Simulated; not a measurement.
# CuCO+ (singlet): PBE, r2SCAN, PBE0, B3LYP, wB97M-V, B2PLYP, RPA-PBE over displaced geometries, def2-SVP

How well do these functionals follow the top wave-function level for CuCO+ (singlet) over displaced geometries?

Method: def2-SVP, all electrons in the functionals, frozen cores in the correlation of double hybrids and RPA; program: unnamed code, Gaussian basis.

The runs, in order: PBE, r2SCAN, PBE0, B3LYP, wB97M-V, B2PLYP, RPA-PBE, at charge 1, singlet; displaced geometry v1; displaced geometry v2.

14 further runs of the same task are left out: 5 that didn't finish, 9 set aside as unsound or not needed.

## 1. The system

The geometry is a PBE0/def2-TZVP stationary point (not a proven minimum).

3 atoms, charge 1, spin multiplicity 1.

Atoms are counted from 1 here; the program's logs count them from 0.

Bond lengths: Cu1–C2 1.896 Å, C2–O3 1.113 Å. Angles: Cu1–C2–O3 180.0°.

No dispersion term is added; wB97M-V holds VV10 nonlocal correlation. B3LYP takes the VWN-RPA correlation.

The geometry shown and the zero of energy belong to the point charge 1, singlet. The yardstick, RCCSDT(Q), and other wave-function levels (R restricted, U unrestricted, valence and pair active spaces) come from earlier runs.

## 2. PBE, charge 1, singlet

in.yaml

```yaml
crystal:
  periodic: [false, false, false]
  atoms:
    - {symbol: Cu, position_ang: [0.000000, 0.000000, 1.635000]}
    - {symbol: C, position_ang: [0.000000, 0.000000, -0.261200]}
    - {symbol: O, position_ang: [0.000000, 0.000000, -1.373800]}
basis:
  gaussian: {orbitals: def2-SVP}
total_charge: 1
hamiltonian: {xc: {name: PBE}}
output: {orbitals: {seedname: orbitals}}
```

Run with:

```
> dft run in.yaml --threads 1 --pin off --events-out ev --progress --plain --max-ram 2393MiB
```

The log of the run:

```text
Functional definition: PBE
  name "PBE"
  cite "Perdew, Burke & Ernzerhof, Phys. Rev. Lett. 77, 3865 (1996) doi:10.1103/PhysRevLett.77.3865"
  parent pbe
  parameter kappa = 0.804
  parameter beta = 0.06672455060314922
  exchange = pbe_x(kappa = kappa, mu = beta*pi^2/3)
  correlation = pbe_c(beta = beta)
685 factors; their error is unknown
mean field evaluation 1: about -47681.1507 eV, gradient 1.0e2 eV
mean field evaluation 2: about -46943.1125 eV, gradient 3.4e2 eV
mean field evaluation 4: about -47694.7062 eV, gradient 4.3e1 eV
mean field evaluation 8: about -47698.1546 eV, gradient 4.4e0 eV
mean field evaluation 16: about -47698.1566 eV, gradient 3.2e-4 eV
mean field -47698.15662236 eV, -1752.8749248999 hartree, gradient 2.7e-5 eV, S^2 0.000000; 0 other end points of the search recorded, 0 dependent functions left out
reference -47698.15667471 eV, -1752.8749268238 hartree; 21, 21 occupied and 38, 38 virtual orbitals, 685 factors
Total energy: -47698.15667471 eV, -1752.8749268238 hartree
```

It took 1.4 s on 1 thread of Arm Neoverse V1, shared host.

## 3. PBE, displaced geometry v1

in.yaml

```yaml
crystal:
  periodic: [false, false, false]
  atoms:
    - {symbol: Cu, position_ang: [-0.015433, -0.009008, 1.656640]}
    - {symbol: C, position_ang: [-0.016266, -0.025151, -0.250713]}
    - {symbol: O, position_ang: [0.031698, 0.034159, -1.405927]}
basis:
  gaussian: {orbitals: def2-SVP}
total_charge: 1
hamiltonian: {xc: {name: PBE}}
output: {orbitals: {seedname: orbitals}}
```

Same command.

The log of the run:

```text
Functional definition: PBE
  name "PBE"
  cite "Perdew, Burke & Ernzerhof, Phys. Rev. Lett. 77, 3865 (1996) doi:10.1103/PhysRevLett.77.3865"
  parent pbe
  parameter kappa = 0.804
  parameter beta = 0.06672455060314922
  exchange = pbe_x(kappa = kappa, mu = beta*pi^2/3)
  correlation = pbe_c(beta = beta)
685 factors; their error is unknown
mean field evaluation 1: about -47681.1271 eV, gradient 1.0e2 eV
mean field evaluation 2: about -46930.4842 eV, gradient 3.3e2 eV
mean field evaluation 4: about -47693.8814 eV, gradient 4.8e1 eV
mean field evaluation 8: about -47698.1061 eV, gradient 6.4e0 eV
mean field evaluation 16: about -47698.1429 eV, gradient 9.7e-3 eV
mean field -47698.14291041 eV, -1752.8744209951 hartree, gradient 1.9e-5 eV, S^2 0.000000; 0 other end points of the search recorded, 0 dependent functions left out
reference -47698.14296649 eV, -1752.8744230562 hartree; 21, 21 occupied and 38, 38 virtual orbitals, 685 factors
Total energy: -47698.14296649 eV, -1752.8744230562 hartree
```

Wall time 1.4 s (1 thread of Arm Neoverse V1, shared host).

From charge 1, singlet: +13.7 meV.

## 4. PBE, displaced geometry v2

in.yaml

```yaml
crystal:
  periodic: [false, false, false]
  atoms:
    - {symbol: Cu, position_ang: [0.084376, 0.005225, 1.629998]}
    - {symbol: C, position_ang: [-0.080498, 0.013599, -0.254609]}
    - {symbol: O, position_ang: [-0.003878, -0.018825, -1.375389]}
basis:
  gaussian: {orbitals: def2-SVP}
total_charge: 1
hamiltonian: {xc: {name: PBE}}
output: {orbitals: {seedname: orbitals}}
```

Same command.

The log of the run:

```text
Functional definition: PBE
  name "PBE"
  cite "Perdew, Burke & Ernzerhof, Phys. Rev. Lett. 77, 3865 (1996) doi:10.1103/PhysRevLett.77.3865"
  parent pbe
  parameter kappa = 0.804
  parameter beta = 0.06672455060314922
  exchange = pbe_x(kappa = kappa, mu = beta*pi^2/3)
  correlation = pbe_c(beta = beta)
685 factors; their error is unknown
mean field evaluation 1: about -47681.1834 eV, gradient 1.0e2 eV
mean field evaluation 2: about -46945.0118 eV, gradient 3.4e2 eV
mean field evaluation 4: about -47694.5417 eV, gradient 4.4e1 eV
mean field evaluation 8: about -47698.1589 eV, gradient 4.8e0 eV
mean field evaluation 16: about -47698.1655 eV, gradient 2.9e-4 eV
mean field -47698.16546781 eV, -1752.8752499641 hartree, gradient 2.0e-5 eV, S^2 0.000000; 0 other end points of the search recorded, 0 dependent functions left out
reference -47698.16552317 eV, -1752.8752519986 hartree; 21, 21 occupied and 38, 38 virtual orbitals, 685 factors
Total energy: -47698.16552317 eV, -1752.8752519986 hartree
```

Wall time 1.3 s (1 thread of Arm Neoverse V1, shared host).

From charge 1, singlet: -8.8 meV.

## 5. r2SCAN, charge 1, singlet

in.yaml

```yaml
crystal:
  periodic: [false, false, false]
  atoms:
    - {symbol: Cu, position_ang: [0.000000, 0.000000, 1.635000]}
    - {symbol: C, position_ang: [0.000000, 0.000000, -0.261200]}
    - {symbol: O, position_ang: [0.000000, 0.000000, -1.373800]}
basis:
  gaussian: {orbitals: def2-SVP}
total_charge: 1
hamiltonian: {xc: {name: r2SCAN}}
```

Launched as before.

The log of the run:

```text
Functional definition: r2SCAN
  name "r2SCAN"
  cite "Furness, Kaplan, Ning, Perdew & Sun, J. Phys. Chem. Lett. 11, 8208 (2020) doi:10.1021/acs.jpclett.0c02405"
  cite "Furness, Kaplan, Ning, Perdew & Sun, J. Phys. Chem. Lett. 11, 9248 (2020) doi:10.1021/acs.jpclett.0c03077"
  parent r2scan
  parameter k0 = 0.174
  parameter k1 = 0.065
  parameter a1 = 4.9479
  exchange = r2scan_x(k0 = k0, k1 = k1, a1 = a1)
  correlation = r2scan_c
685 factors; their error is unknown
mean field evaluation 1: about -47689.7630 eV, gradient 1.0e2 eV
mean field evaluation 2: about -46955.0357 eV, gradient 3.5e2 eV
mean field evaluation 4: about -47702.7995 eV, gradient 4.2e1 eV
mean field evaluation 8: about -47706.2182 eV, gradient 2.5e0 eV
mean field evaluation 16: about -47706.2058 eV, gradient 1.5e-4 eV
mean field -47706.20575079 eV, -1753.1707249138 hartree, gradient 1.7e-5 eV, S^2 0.000000; 0 other end points of the search recorded, 0 dependent functions left out
reference -47706.20577466 eV, -1753.1707257910 hartree; 21, 21 occupied and 38, 38 virtual orbitals, 685 factors
Total energy: -47706.20577466 eV, -1753.1707257910 hartree
```

Wall time 2.7 s (1 thread of Arm Neoverse V1, shared host).

## 6. r2SCAN, displaced geometry v1

in.yaml

```yaml
crystal:
  periodic: [false, false, false]
  atoms:
    - {symbol: Cu, position_ang: [-0.015433, -0.009008, 1.656640]}
    - {symbol: C, position_ang: [-0.016266, -0.025151, -0.250713]}
    - {symbol: O, position_ang: [0.031698, 0.034159, -1.405927]}
basis:
  gaussian: {orbitals: def2-SVP}
total_charge: 1
hamiltonian: {xc: {name: r2SCAN}}
```

The command is unchanged.

The log of the run:

```text
Functional definition: r2SCAN
  name "r2SCAN"
  cite "Furness, Kaplan, Ning, Perdew & Sun, J. Phys. Chem. Lett. 11, 8208 (2020) doi:10.1021/acs.jpclett.0c02405"
  cite "Furness, Kaplan, Ning, Perdew & Sun, J. Phys. Chem. Lett. 11, 9248 (2020) doi:10.1021/acs.jpclett.0c03077"
  parent r2scan
  parameter k0 = 0.174
  parameter k1 = 0.065
  parameter a1 = 4.9479
  exchange = r2scan_x(k0 = k0, k1 = k1, a1 = a1)
  correlation = r2scan_c
685 factors; their error is unknown
mean field evaluation 1: about -47689.6250 eV, gradient 1.0e2 eV
mean field evaluation 2: about -46940.2506 eV, gradient 3.4e2 eV
mean field evaluation 4: about -47703.4494 eV, gradient 3.8e1 eV
mean field evaluation 8: about -47706.1432 eV, gradient 3.5e0 eV
mean field evaluation 16: about -47706.1402 eV, gradient 7.2e-4 eV
mean field -47706.14016484 eV, -1753.1683146746 hartree, gradient 8.7e-6 eV, S^2 0.000000; 0 other end points of the search recorded, 0 dependent functions left out
reference -47706.14019134 eV, -1753.1683156485 hartree; 21, 21 occupied and 38, 38 virtual orbitals, 685 factors
Total energy: -47706.14019134 eV, -1753.1683156485 hartree
```

Run time: 2.9 s. Hardware: 1 thread of Arm Neoverse V1, shared host.

From charge 1, singlet: +65.6 meV.

## 7. r2SCAN, displaced geometry v2

in.yaml

```yaml
crystal:
  periodic: [false, false, false]
  atoms:
    - {symbol: Cu, position_ang: [0.084376, 0.005225, 1.629998]}
    - {symbol: C, position_ang: [-0.080498, 0.013599, -0.254609]}
    - {symbol: O, position_ang: [-0.003878, -0.018825, -1.375389]}
basis:
  gaussian: {orbitals: def2-SVP}
total_charge: 1
hamiltonian: {xc: {name: r2SCAN}}
output: {forces: true}
```

Same command.

The log of the run, cut to the lines that bear on the results:

```text
Functional definition: r2SCAN
  name "r2SCAN"
  cite "Furness, Kaplan, Ning, Perdew & Sun, J. Phys. Chem. Lett. 11, 8208 (2020) doi:10.1021/acs.jpclett.0c02405"
  cite "Furness, Kaplan, Ning, Perdew & Sun, J. Phys. Chem. Lett. 11, 9248 (2020) doi:10.1021/acs.jpclett.0c03077"
  parent r2scan
[...]
685 factors; their error is unknown
[...]
mean field -47706.20179266 eV, -1753.1705794553 hartree, gradient 6.0e-6 eV, S^2 0.000000; 0 other end points of the search recorded, 0 dependent functions left out
[...]
reference -47706.20181860 eV, -1753.1705804085 hartree; 21, 21 occupied and 38, 38 virtual orbitals, 685 factors
Total energy: -47706.20181860 eV, -1753.1705804085 hartree
Atom 0 at     0.084376     0.005225     1.629998 Å, force    -0.139249     0.023997    -0.407378 eV/Å
Atom 1 at    -0.080498     0.013599    -0.254609 Å, force     0.302400    -0.056620     0.569316 eV/Å
Atom 2 at    -0.003878    -0.018825    -1.375389 Å, force    -0.163151     0.032623    -0.161939 eV/Å
Dipole moment:     0.031842     0.001714     0.597094 e Å
```

It took 3.1 s on 1 thread of Arm Neoverse V1, shared host.

From charge 1, singlet: +4.0 meV.

## 8. PBE0, charge 1, singlet

in.yaml

```yaml
crystal:
  periodic: [false, false, false]
  atoms:
    - {symbol: Cu, position_ang: [0.000000, 0.000000, 1.635000]}
    - {symbol: C, position_ang: [0.000000, 0.000000, -0.261200]}
    - {symbol: O, position_ang: [0.000000, 0.000000, -1.373800]}
basis:
  gaussian: {orbitals: def2-SVP}
total_charge: 1
hamiltonian: {xc: {name: PBE0}}
output: {orbitals: {seedname: orbitals}}
```

Same command.

The log of the run:

```text
Functional definition: PBE0
  name "PBE0"
  cite "Adamo & Barone, J. Chem. Phys. 110, 6158 (1999) doi:10.1063/1.478522"
  cite "Perdew, Burke & Ernzerhof, Phys. Rev. Lett. 77, 3865 (1996) doi:10.1103/PhysRevLett.77.3865"
  parent pbe
  parameter a = 0.25
  parameter kappa = 0.804
  parameter beta = 0.06672455060314922
  exchange = (1 - a)*pbe_x(kappa = kappa, mu = beta*pi^2/3) + a*exact_x
  correlation = pbe_c(beta = beta)
620 factors; integrals over basis functions are off by at most 8.4e-4 eV
mean field evaluation 1: about -47683.2754 eV, gradient 9.8e1 eV
mean field evaluation 2: about -47315.3158 eV, gradient 4.3e2 eV
mean field evaluation 4: about -47694.7750 eV, gradient 4.4e1 eV
mean field evaluation 8: about -47698.1160 eV, gradient 3.3e-1 eV
mean field evaluation 16: about -47698.2550 eV, gradient 4.3e-5 eV
mean field -47698.25504798 eV, -1752.8785419747 hartree, gradient 5.0e-5 eV, S^2 0.000000; 0 other end points of the search recorded, 0 dependent functions left out
reference -47698.25507812 eV, -1752.8785430822 hartree; 21, 21 occupied and 38, 38 virtual orbitals, 620 factors
Total energy: -47698.25507812 eV, -1752.8785430822 hartree
```

It took 1.5 s on 1 thread of Arm Neoverse V1, shared host.

## 9. PBE0, displaced geometry v1

in.yaml

```yaml
crystal:
  periodic: [false, false, false]
  atoms:
    - {symbol: Cu, position_ang: [-0.015433, -0.009008, 1.656640]}
    - {symbol: C, position_ang: [-0.016266, -0.025151, -0.250713]}
    - {symbol: O, position_ang: [0.031698, 0.034159, -1.405927]}
basis:
  gaussian: {orbitals: def2-SVP}
total_charge: 1
hamiltonian: {xc: {name: PBE0}}
output: {orbitals: {seedname: orbitals}}
```

The command is unchanged.

The log of the run:

```text
Functional definition: PBE0
  name "PBE0"
  cite "Adamo & Barone, J. Chem. Phys. 110, 6158 (1999) doi:10.1063/1.478522"
  cite "Perdew, Burke & Ernzerhof, Phys. Rev. Lett. 77, 3865 (1996) doi:10.1103/PhysRevLett.77.3865"
  parent pbe
  parameter a = 0.25
  parameter kappa = 0.804
  parameter beta = 0.06672455060314922
  exchange = (1 - a)*pbe_x(kappa = kappa, mu = beta*pi^2/3) + a*exact_x
  correlation = pbe_c(beta = beta)
618 factors; integrals over basis functions are off by at most 1.3e-3 eV
mean field evaluation 1: about -47683.0251 eV, gradient 9.8e1 eV
mean field evaluation 2: about -47304.1888 eV, gradient 4.3e2 eV
mean field evaluation 4: about -47694.2058 eV, gradient 4.6e1 eV
mean field evaluation 8: about -47698.0264 eV, gradient 3.6e-1 eV
mean field evaluation 16: about -47698.1530 eV, gradient 8.7e-5 eV
mean field -47698.15297591 eV, -1752.8747908954 hartree, gradient 1.5e-5 eV, S^2 0.000000; 0 other end points of the search recorded, 0 dependent functions left out
reference -47698.15300811 eV, -1752.8747920788 hartree; 21, 21 occupied and 38, 38 virtual orbitals, 618 factors
Total energy: -47698.15300811 eV, -1752.8747920788 hartree
```

Wall time 1.5 s (1 thread of Arm Neoverse V1, shared host).

From charge 1, singlet: +102.1 meV.

## 10. PBE0, displaced geometry v2

in.yaml

```yaml
crystal:
  periodic: [false, false, false]
  atoms:
    - {symbol: Cu, position_ang: [0.084376, 0.005225, 1.629998]}
    - {symbol: C, position_ang: [-0.080498, 0.013599, -0.254609]}
    - {symbol: O, position_ang: [-0.003878, -0.018825, -1.375389]}
basis:
  gaussian: {orbitals: def2-SVP}
total_charge: 1
hamiltonian: {xc: {name: PBE0}}
output: {forces: true, orbitals: {seedname: orbitals}}
```

The command is unchanged.

The log of the run, cut to the lines that bear on the results:

```text
Functional definition: PBE0
  name "PBE0"
  cite "Adamo & Barone, J. Chem. Phys. 110, 6158 (1999) doi:10.1063/1.478522"
  cite "Perdew, Burke & Ernzerhof, Phys. Rev. Lett. 77, 3865 (1996) doi:10.1103/PhysRevLett.77.3865"
  parent pbe
[...]
620 factors; integrals over basis functions are off by at most 8.7e-4 eV
[...]
mean field -47698.23820796 eV, -1752.8779231153 hartree, gradient 1.6e-5 eV, S^2 0.000000; 0 other end points of the search recorded, 0 dependent functions left out
[...]
reference -47698.23824006 eV, -1752.8779242953 hartree; 21, 21 occupied and 38, 38 virtual orbitals, 620 factors
Total energy: -47698.23824006 eV, -1752.8779242953 hartree
Atom 0 at     0.084376     0.005225     1.629998 Å, force    -0.085939     0.021029     0.183742 eV/Å
Atom 1 at    -0.080498     0.013599    -0.254609 Å, force     0.310851    -0.080349    -0.964481 eV/Å
Atom 2 at    -0.003878    -0.018825    -1.375389 Å, force    -0.224912     0.059320     0.780738 eV/Å
Dipole moment:     0.026357     0.002147     0.545172 e Å
```

Run time: 1.8 s. Hardware: 1 thread of Arm Neoverse V1, shared host.

From charge 1, singlet: +16.8 meV.

## 11. B3LYP, charge 1, singlet

in.yaml

```yaml
crystal:
  periodic: [false, false, false]
  atoms:
    - {symbol: Cu, position_ang: [0.000000, 0.000000, 1.635000]}
    - {symbol: C, position_ang: [0.000000, 0.000000, -0.261200]}
    - {symbol: O, position_ang: [0.000000, 0.000000, -1.373800]}
basis:
  gaussian: {orbitals: def2-SVP}
total_charge: 1
hamiltonian: {xc: {name: B3LYP}}
```

Launched as before.

The log of the run, cut to the lines that bear on the results:

```text
Functional definition: B3LYP
  name "B3LYP"
  cite "Stephens, Devlin, Chabalowski & Frisch, J. Phys. Chem. 98, 11623 (1994) doi:10.1021/j100096a001"
  cite "Becke, Phys. Rev. A 38, 3098 (1988) doi:10.1103/PhysRevA.38.3098"
  cite "Lee, Yang & Parr, Phys. Rev. B 37, 785 (1988) doi:10.1103/PhysRevB.37.785"
  cite "Vosko, Wilk & Nusair, Can. J. Phys. 58, 1200 (1980) doi:10.1139/p80-159"
[...]
620 factors; integrals over basis functions are off by at most 8.4e-4 eV
[...]
mean field -47709.51446895 eV, -1753.2923180633 hartree, gradient 3.5e-5 eV, S^2 0.000000; 0 other end points of the search recorded, 0 dependent functions left out
reference -47709.51466592 eV, -1753.2923253022 hartree; 21, 21 occupied and 38, 38 virtual orbitals, 620 factors
Total energy: -47709.51466592 eV, -1753.2923253022 hartree
```

Wall time 1.6 s (1 thread of Arm Neoverse V1, shared host).

## 12. B3LYP, displaced geometry v1

in.yaml

```yaml
crystal:
  periodic: [false, false, false]
  atoms:
    - {symbol: Cu, position_ang: [-0.015433, -0.009008, 1.656640]}
    - {symbol: C, position_ang: [-0.016266, -0.025151, -0.250713]}
    - {symbol: O, position_ang: [0.031698, 0.034159, -1.405927]}
basis:
  gaussian: {orbitals: def2-SVP}
total_charge: 1
hamiltonian: {xc: {name: B3LYP}}
```

The command is unchanged.

The log of the run, cut to the lines that bear on the results:

```text
Functional definition: B3LYP
  name "B3LYP"
  cite "Stephens, Devlin, Chabalowski & Frisch, J. Phys. Chem. 98, 11623 (1994) doi:10.1021/j100096a001"
  cite "Becke, Phys. Rev. A 38, 3098 (1988) doi:10.1103/PhysRevA.38.3098"
  cite "Lee, Yang & Parr, Phys. Rev. B 37, 785 (1988) doi:10.1103/PhysRevB.37.785"
  cite "Vosko, Wilk & Nusair, Can. J. Phys. 58, 1200 (1980) doi:10.1139/p80-159"
[...]
618 factors; integrals over basis functions are off by at most 1.3e-3 eV
[...]
mean field -47709.43061975 eV, -1753.2892366621 hartree, gradient 1.4e-5 eV, S^2 0.000000; 0 other end points of the search recorded, 0 dependent functions left out
reference -47709.43082113 eV, -1753.2892440627 hartree; 21, 21 occupied and 38, 38 virtual orbitals, 618 factors
Total energy: -47709.43082113 eV, -1753.2892440627 hartree
```

Wall time 1.5 s (1 thread of Arm Neoverse V1, shared host).

From charge 1, singlet: +83.8 meV.

## 13. B3LYP, displaced geometry v2

in.yaml

```yaml
crystal:
  periodic: [false, false, false]
  atoms:
    - {symbol: Cu, position_ang: [0.084376, 0.005225, 1.629998]}
    - {symbol: C, position_ang: [-0.080498, 0.013599, -0.254609]}
    - {symbol: O, position_ang: [-0.003878, -0.018825, -1.375389]}
basis:
  gaussian: {orbitals: def2-SVP}
total_charge: 1
hamiltonian: {xc: {name: B3LYP}}
```

The command is unchanged.

The log of the run, cut to the lines that bear on the results:

```text
Functional definition: B3LYP
  name "B3LYP"
  cite "Stephens, Devlin, Chabalowski & Frisch, J. Phys. Chem. 98, 11623 (1994) doi:10.1021/j100096a001"
  cite "Becke, Phys. Rev. A 38, 3098 (1988) doi:10.1103/PhysRevA.38.3098"
  cite "Lee, Yang & Parr, Phys. Rev. B 37, 785 (1988) doi:10.1103/PhysRevB.37.785"
  cite "Vosko, Wilk & Nusair, Can. J. Phys. 58, 1200 (1980) doi:10.1139/p80-159"
[...]
620 factors; integrals over basis functions are off by at most 8.7e-4 eV
[...]
mean field -47709.50136819 eV, -1753.2918366194 hartree, gradient 1.4e-5 eV, S^2 0.000000; 0 other end points of the search recorded, 0 dependent functions left out
reference -47709.50156867 eV, -1753.2918439870 hartree; 21, 21 occupied and 38, 38 virtual orbitals, 620 factors
Total energy: -47709.50156867 eV, -1753.2918439870 hartree
```

Wall time 1.8 s (1 thread of Arm Neoverse V1, shared host).

From charge 1, singlet: +13.1 meV.

## 14. wB97M-V, charge 1, singlet

in.yaml

```yaml
crystal:
  periodic: [false, false, false]
  atoms:
    - {symbol: Cu, position_ang: [0.000000, 0.000000, 1.635000]}
    - {symbol: C, position_ang: [0.000000, 0.000000, -0.261200]}
    - {symbol: O, position_ang: [0.000000, 0.000000, -1.373800]}
basis:
  gaussian: {orbitals: def2-SVP}
total_charge: 1
hamiltonian: {xc: {name: wB97M-V}}
output: {orbitals: {seedname: orbitals}}
```

Launched as before.

The log of the run, cut to the lines that bear on the results:

```text
Functional definition: wB97M-V
  name "wB97M-V"
  cite "Mardirossian & Head-Gordon, J. Chem. Phys. 144, 214110 (2016) doi:10.1063/1.4952647"
  cite "Becke, J. Chem. Phys. 107, 8554 (1997) doi:10.1063/1.475007"
  cite "Vydrov & Van Voorhis, J. Chem. Phys. 133, 244103 (2010) doi:10.1063/1.3521275"
  # Of w^i u^j: cxij and so on, Table III.
[...]
  gx(w, u) = 1 - cx + cx01*u + cx10*w
  gss(w, u) = css00 + css04*u^4 + css10*w + css20*w^2 + css43*w^4*u^3
  gos(w, u) = cos00 + cos10*w + (cos20 + cos21*u)*w^2 + (cos60 + cos61*u)*w^6
[...]
      + integral(e_c_pw_mod_opposite_spin*gos(b97_w_opposite, b97_u_opposite)) + vv10(b, c)
620 factors; integrals over basis functions are off by at most 8.4e-4 eV
105 factors; integrals over basis functions are off by at most 9.0e-5 eV
[...]
mean field -47705.31756345 eV, -1753.1380846311 hartree, gradient 7.8e-5 eV, S^2 0.000000; 0 other end points of the search recorded, 0 dependent functions left out
reference -47705.31760062 eV, -1753.1380859973 hartree; 21, 21 occupied and 38, 38 virtual orbitals, 620 factors
Total energy: -47705.31760062 eV, -1753.1380859973 hartree
```

It took 7.5 s on 1 thread of Arm Neoverse V1, shared host.

(Continued in part 2 of 2.)
